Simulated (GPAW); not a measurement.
Crystal: HfB.

```xyz
2
Lattice="0.0000 2.3100 2.3100 2.3100 0.0000 2.3100 2.3100 2.3100 0.0000" Properties=species:S:1:pos:R:3 pbc="T T T"
Hf    2.3100    2.3100    2.3100
B     0.0000    0.0000    0.0000
```

Program: GPAW 26.7.0. Alike in all runs: task single point; level r2SCAN+U; potentials or basis GPAW PAW data sets (gpaw-data 1.2.1), pw; no spin polarisation; cell as given; k mesh 10 × 10 × 10; cutoff (eV) 800; smearing fermi-dirac 0.05 eV.

**Question.** Order these runs on this cell by their pressure, lowest first.
A. U Hf d U = 1 eV
B. U Hf d U = 4 eV
C. U Hf d U = 6 eV
D. U Hf d U = 5 eV
E. U Hf d U = 8 eV

**Answer.** A (35.2 GPa), B (46.8 GPa), D (50.7 GPa), C (54.7 GPa), E (62.8 GPa).

Caveats: the pressure on the cell as given is tens of GPa; the PAW data sets were made with another functional, which shifts forces and pressure a little; U without spin polarisation on a metal has little footing; the U is typed as a test and isn't derived for this compound.

Runs at the PBE level aren't shown here.

Cost: 5 timed runs behind this (r2SCAN+U single point; inputs of 2 atoms) needed 66 to 77 s of wall time each (median 69 s), on one thread of Arm Neoverse V2. The hosts were shared, so the times are rough.
